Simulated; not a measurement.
# BaTiO3: stress in a strained cell, part 2 of 2

Aim: deform BaTiO3 (equal xx and yy strain of -1 %) and compute stress, forces and field gradients with LAPW, PAW and all-electron datasets made for the crystal.

DFT PBE; a database cell (COD). «Crystal datasets» are all-electron PAW datasets made for this crystal. Earlier steps stand in the parts before.

### 5 Datasets made for this crystal

input.yaml reads:

```yaml
crystal:
  lattice:
    - [3.959802, 0.0, 0.0]
    - [0.0, 3.959802, 0.0]
    - [0.0, 0.0, 4.018]
  atoms:
    - { symbol: Ba, position: [0.0, 0.0, 0.0] }
    - { symbol: Ti, position: [0.5, 0.5, 0.482] }
    - { symbol: O, position: [0.5, 0.5, 0.016] }
    - { symbol: O, position: [0.5, 0.0, 0.515] }
    - { symbol: O, position: [0.0, 0.5, 0.515] }
kpoints:
  mp_grid: { grid: [7, 7, 7] }
scf:
  occupations: { method: fermi_dirac, width: 0.08 }
hamiltonian:
  xc: pbe
  pseudopotentials: { kind: all_electron, datasets: crystal }
output:
  forces: true
  stress: true
  eigenvalues: true
  efg: { contact_densities: true }
```

Run with:

```
$ dft run input.yaml --threads 2 --pin off --max-ram 6144MiB --backend cpu --events-out ev --progress --plain --runs-dir out
```

Standard output:

```text
hamiltonian.pseudopotentials.datasets: crystal makes datasets for this crystal and solves the spheres of its atoms anew in each pass: cutoff 600.0 eV, the density's 2400.0 eV; for an error of 0.50 meV an atom under PBE, 2.5 meV for the cell; an energy difference from a run of another recipe may be off by several times the error for the cell, under r2SCAN by more, where some 0.1 meV an atom stays at smaller errors; O in spheres of 0.868 Å, 6 of its electrons in bands; Ti in spheres of 1.000 Å, 12 of its electrons in bands; Ba in spheres of 1.376 Å, 10 of its electrons in bands
Ba: output.efg is read without spin–orbit coupling, which moves field gradients at and beside such atoms by some per cent and up to a factor of two; PAW files take it under magnetization.noncollinear and magnetization.spin_orbit
Engine: dft
Pseudopotentials: kind: all_electron
Pseudopotential: Ba, paw, valence charge 10, recommended cutoff 600 eV (normal), Koelling and Harmon's equation, gaussian nucleus
Pseudopotential: Ti, paw, valence charge 12, recommended cutoff 600 eV (normal), Koelling and Harmon's equation, gaussian nucleus
Pseudopotential: O, paw, valence charge 6, recommended cutoff 600 eV (normal), Koelling and Harmon's equation, gaussian nucleus
Functional definition: PBE
  parameter kappa = 0.804
  parameter beta = 0.06672455060314922
  exchange = pbe_x(kappa = kappa, mu = beta*pi^2/3)
  correlation = pbe_c(beta = beta)
Crystal: 5 atoms, lattice volume = 63.002 Å³
Basis set: ecut = 600 eV, 2105 PW (Γ), exchange–correlation on 64×64×72 points (8 copies of the dense FFT grid, shifted against one another)
Bands: 25, of which v1, the nominal top of the filled ones, is band 20 counted from 1 (19 counted from 0)
Symmetry: 8 space group operations
Space group: P4mm (ITA 99), of the structure as read, at distance tolerance 4.0e-5 Å
k-points: 40 of 343 (time reversal used)
Non-local potential: Ba, projectors of the file, l = 0: 2, l = 1: 2, l = 2: 2, l = 3: 2
Non-local potential: Ti, projectors of the file, l = 0: 2, l = 1: 2, l = 2: 2
Non-local potential: O, projectors of the file, l = 0: 1, l = 1: 2
PAW form: soft (Blöchl's): semilocal exchange-correlation on the pseudo side does not see the compensation charge
PAW one-centre angular grid: Ba, 194 points (default); XC on its mesh's 1851 points in the sphere
PAW one-centre angular grid: Ti, 590 points (default); XC on its mesh's 1845 points in the sphere
PAW one-centre angular grid: O, 110 points (default); XC on its mesh's 1897 points in the sphere
Initial density: superposition of atomic densities (neutral atoms: chi_scale 0, normalization atom)
Initial wavefunctions: pseudopotential atomic-orbital guess
Functional: x = pbe(κ = 0.804, μ = 0.2195149727645171), c = pbe(β = 0.06672455060314922)
iter 1 solved again at ethr=6.75e-2 eV; its pass at ethr=1.00e-1 eV (dr2=2.70e1 eV) is discarded
SCF iter   1: F=—  HF=-250764.971145 eV  |F-HF|=—  |Δ(HF+E_count)|=         —  Δρ=2.06e-1  dr2=2.70e1  ethr=6.75e-2  ⟨swp⟩=2.5  Hψ=4975  notcnv=0
preconditioner: auto → Resta (q_TF=auto, 2.529 Å⁻¹)  ε∞=3.5  [insulator: Δε(μ)=6.154 eV  Ē_g=18.129 eV  σ=0.080 eV  W_gap=1.00  n_scr=18 (ndim 8)  ℏωp=28.8 eV  f_vac=0.000  D(μ)=0.00/eV (n_scr^D=0)  ε∞_Penn≈3.5]
SCF iter   2: F=—  HF=-250759.373878 eV  |F-HF|=—  |Δ(HF+E_count)|=    5.60e0  Δρ=1.04e-1  dr2=4.35e0  ethr=6.74e-2  ⟨swp⟩=4.2  Hψ=2691  notcnv=0  defer=2
SCF iter   3: F=—  HF=-250758.853491 eV  |F-HF|=—  |Δ(HF+E_count)|=   5.20e-1  Δρ=3.00e-2  dr2=5.54e-1  ethr=1.09e-2  ⟨swp⟩=3.2  Hψ=2358  notcnv=0  defer=11
SCF iter   4: F=—  HF=-250758.882231 eV  |F-HF|=—  |Δ(HF+E_count)|=   2.87e-2  Δρ=3.15e-2  dr2=6.71e-1  ethr=1.39e-3  ⟨swp⟩=4.8  Hψ=2734  notcnv=0  defer=5
SCF iter   5: F=—  HF=-250758.806244 eV  |F-HF|=—  |Δ(HF+E_count)|=   7.60e-2  Δρ=1.40e-2  dr2=1.48e-1  ethr=1.39e-3  ⟨swp⟩=2.3  Hψ=2028  notcnv=0  defer=4
iter 6 solved again at ethr=1.14e-5 eV; its pass at ethr=3.70e-4 eV (dr2=4.57e-3 eV) is discarded
SCF iter   6: F=—  HF=-250758.785726 eV  |F-HF|=—  |Δ(HF+E_count)|=   2.05e-2  Δρ=3.05e-3  dr2=4.51e-3  ethr=1.14e-5  ⟨swp⟩=4.0  Hψ=4670  notcnv=0  defer=1
SCF iter   7: F=—  HF=-250758.786283 eV  |F-HF|=—  |Δ(HF+E_count)|=   5.57e-4  Δρ=3.15e-3  dr2=5.88e-3  ethr=1.13e-5  ⟨swp⟩=4.0  Hψ=2369  notcnv=0
SCF iter   8: F=—  HF=-250758.785257 eV  |F-HF|=—  |Δ(HF+E_count)|=   1.03e-3  Δρ=8.56e-4  dr2=4.63e-4  ethr=1.13e-5  ⟨swp⟩=3.0  Hψ=1944  notcnv=0
SCF iter   9: F=—  HF=-250758.785227 eV  |F-HF|=—  |Δ(HF+E_count)|=   3.07e-5  Δρ=1.60e-4  dr2=1.96e-5  ethr=1.16e-6  ⟨swp⟩=3.2  Hψ=2282  notcnv=0
SCF iter  10: F=—  HF=-250758.785148 eV  |F-HF|=—  |Δ(HF+E_count)|=   7.90e-5  Δρ=6.19e-5  dr2=2.56e-6  ethr=4.91e-8  ⟨swp⟩=4.0  Hψ=2682  notcnv=0
SCF iter  11: F=—  HF=-250758.785148 eV  |F-HF|=—  |Δ(HF+E_count)|=   1.29e-7  Δρ=4.72e-5  dr2=1.80e-6  ethr=6.40e-9  ⟨swp⟩=3.0  Hψ=2067  notcnv=0
SCF iter  12: F=-250758.785147 eV  HF=-250758.785147 eV  |F-HF|=2.07e-8  |Δ(HF+E_count)|=   2.80e-7  Δρ=5.39e-6  dr2=2.65e-8  ethr=4.50e-9  ⟨swp⟩=2.1  Hψ=1806  notcnv=0
SCF 1 converged in 12 iterations: F = -250758.785147 eV  dr2 = 2.65e-8
  Residual-converged pass: ⟨swp⟩=5.0  Hψ=3624  notcnv=0  max |occ|·‖R‖ = 6.1e-6 eV (tolerance 6.7e-6 eV)  dr2=1.89e-8  dr2_onsite=4.27e-9  max |Δocc| = 2.1e-9
SCF converged after 12 iterations
Free energy (F): -250758.785147 eV
Harris-Foulkes:  -250758.785147 eV  (|F-HF|=2.07e-8)
Internal energy: -250758.785146 eV  (E = F + TS)
E sigma→0 (E₀):  -250758.785147 eV
Entropy (-TS):   -0.000001 eV (-0.000 meV/atom)
Past the cutoff: the bands carry plane waves up to 1.75 times it, of which those up to 1.5 times it add -0.000089 eV an atom, each by itself; the spheres take 0.000138 eV an atom off the energy for waves past 1.75 times it
By the cutoff:   a pressure is off by up to 0.006 GPa (1.2 times the spheres' own share and the shells' term, over an atom's volume, and 0.004 GPa: a bound that held against runs at twice the plane waves)
Past the cutoffs: a stress includes 0.0014 GPa for waves and charges beyond them, in addition to the slope of what the spheres take
In the spheres:  the bands' charges fall short by 1.3e-6 e at most (sound up to 1e-3)
Fermi energy:    13.583705 eV
--- Per-component energies (eV) ---
  The terms above E_closure are by the made datasets' own strengths, without shells solved beside the bands.
--- Forces (eV/Å), atoms counted from 1 ---
  atom   1  Ba    -0.00000000     0.00000000    -0.09318003
  atom   2  Ti    -0.00000000     0.00000000     0.05518399
  atom   3  O      0.00000000     0.00000000     0.30259641
  atom   4  O      0.00000000     0.00000000    -0.13231086
  atom   5  O      0.00000000     0.00000000    -0.13231086
  max |Σ_I F_I| component: 2.14e-5 eV/Å
--- Stress (GPa, compression-positive) ---
        6.442605       0.000000      -0.000000
        0.000000       6.442605       0.000000
       -0.000000       0.000000       5.934756
  P = ⅓ Tr σ = 6.2733 GPa (62.733 kbar)
--- PAW observables at the nuclei: V_zz in 10²¹ V/m², potentials from the cell's mean, atoms counted from 1 ---
  atom   1  Ba V_zz =    -0.275896   η = 0.0000   by run symmetry: allowed
            electrostatic potential = -9628.215160 V   contact ρ = 2065097.691914 e/Å³
  atom   2  Ti V_zz =    +0.709215   η = 0.0000   by run symmetry: allowed
            electrostatic potential = -2530.407590 V   contact ρ = 56838.939039 e/Å³
  atom   3  O  V_zz =    +1.768403   η = 0.0000   by run symmetry: allowed
            electrostatic potential = -628.366933 V   contact ρ = 2158.109181 e/Å³
  atom   4  O  V_zz =    +2.415827   η = 0.0931   by run symmetry: allowed
            electrostatic potential = -628.453189 V   contact ρ = 2157.855726 e/Å³
  atom   5  O  V_zz =    +2.415827   η = 0.0931   by run symmetry: allowed
            electrostatic potential = -628.453189 V   contact ρ = 2157.855727 e/Å³
--- Band table (eV; the first three rows and the last of 40) ---
  k-point 0: bands = ["-43.8222", "-20.0985", "-20.0605", "-20.0605", "-12.0651", "-4.3344", "-3.6963", "-3.6483", "2.7176", "2.7488", "2.7488", "10.2786", "10.3007", "10.3007", "11.2732", "11.2732", "11.3651", "12.2730", "12.3111", "12.3111", "14.4800", "14.7609"]
  k-point 1: bands = ["-43.8220", "-20.1083", "-20.0602", "-20.0602", "-12.0420", "-4.3503", "-3.6827", "-3.6423", "2.7787", "2.7787", "2.8114", "9.9368", "10.2313", "10.2313", "11.0899", "11.0899", "11.2048", "11.8547", "12.2339", "12.2339", "14.5033", "15.0783"]
  k-point 2: bands = ["-43.8216", "-20.1303", "-20.0593", "-20.0593", "-11.9892", "-4.4521", "-3.6289", "-3.5724", "2.8480", "2.8480", "3.0201", "9.1985", "10.0240", "10.0240", "10.8147", "10.8147", "10.8837", "11.1553", "12.0703", "12.0703", "14.5568", "15.7200"]
  k-point 39: bands = ["-43.8190", "-20.1412", "-20.1123", "-20.1122", "-11.7843", "-3.5563", "-3.4472", "-3.4097", "2.0268", "2.0613", "2.1779", "8.2076", "8.8087", "8.8442", "10.0094", "10.1887", "10.2195", "12.3259", "12.3676", "12.5043", "16.8096", "16.8102"]
```

Wall time 16 s (2 threads of Intel Xeon 6975P-C (Granite Rapids), shared host); peak memory 1.1 GiB.

Read from it: pressure 6.27 GPa; gap on the k mesh 1.97 eV (an odd mesh misses the zone boundary); largest force 0.303 eV/Å; Vzz Ba1 -0.28 (η = 0.00), Ti2 0.71 (η = 0.00), O3 1.77 (η = 0.00), O4 2.42 (η = 0.09) (10²¹ V/m²).

### 6 Side by side

Stress (GPa, compression positive):

| method | xx | yy | zz | yz | xz | xy |
| --- | --- | --- | --- | --- | --- | --- |
| LAPW | 6.44 | 6.44 | 5.93 | 0.00 | 0.00 | 0.00 |
| PAW | 6.44 | 6.44 | 5.95 | 0.00 | 0.00 | 0.00 |
| crystal datasets | 6.44 | 6.44 | 5.93 | 0.00 | 0.00 | 0.00 |

Forces (eV/Å):

| atom | LAPW x | LAPW y | LAPW z | PAW x | PAW y | PAW z | crystal datasets x | crystal datasets y | crystal datasets z |
| --- | --- | --- | --- | --- | --- | --- | --- | --- | --- |
| Ba1 | 0.000 | 0.000 | -0.093 | 0.000 | 0.000 | -0.094 | 0.000 | 0.000 | -0.093 |
| Ti2 | 0.000 | 0.000 | 0.055 | 0.000 | 0.000 | 0.057 | 0.000 | 0.000 | 0.055 |
| O3 | 0.000 | 0.000 | 0.303 | 0.000 | 0.000 | 0.302 | 0.000 | 0.000 | 0.303 |
| O4 | 0.000 | 0.000 | -0.132 | 0.000 | 0.000 | -0.133 | 0.000 | 0.000 | -0.132 |
| O5 | 0.000 | 0.000 | -0.132 | 0.000 | 0.000 | -0.133 | 0.000 | 0.000 | -0.132 |

| method | pressure (GPa) | gap on the k mesh (eV) | largest force (eV/Å) | Vzz Ba1 (10²¹ V/m²) | Vzz Ti2 (10²¹ V/m²) | Vzz O3 (10²¹ V/m²) | SCF cycles, all passes |
| --- | --- | --- | --- | --- | --- | --- | --- |
| LAPW | 6.27 | 1.97 | 0.303 | – | – | – | 11 |
| PAW | 6.27 | 1.98 | 0.302 | -0.28 | 0.77 | 1.84 | 6 |
| crystal datasets | 6.27 | 1.97 | 0.303 | -0.28 | 0.71 | 1.77 | 12 |

### 7 What came out

The summary covers parts 1 to 2.

```
                                 quantity                                           value
                                 pressure  LAPW 6.27, PAW 6.27, crystal datasets 6.27 GPa
largest shear or deviatoric stress (LAPW)                                        0.34 GPa
```

The largest part of the stress beyond the pressure is 0.34 GPa in size, in the zz component; the atoms are carried along and not relaxed. No run of the undeformed cell stands beside it, so the pressure holds what the given cell had before the change. PAW: stress within 0.02 GPa of LAPW, forces within 2 meV/Å. Crystal datasets: stress within 0.01 GPa of LAPW, forces within 1 meV/Å. Spin-orbit coupling is left out, though the cell holds Ba; in elements this heavy it can shift bands and gaps by tenths of an eV.
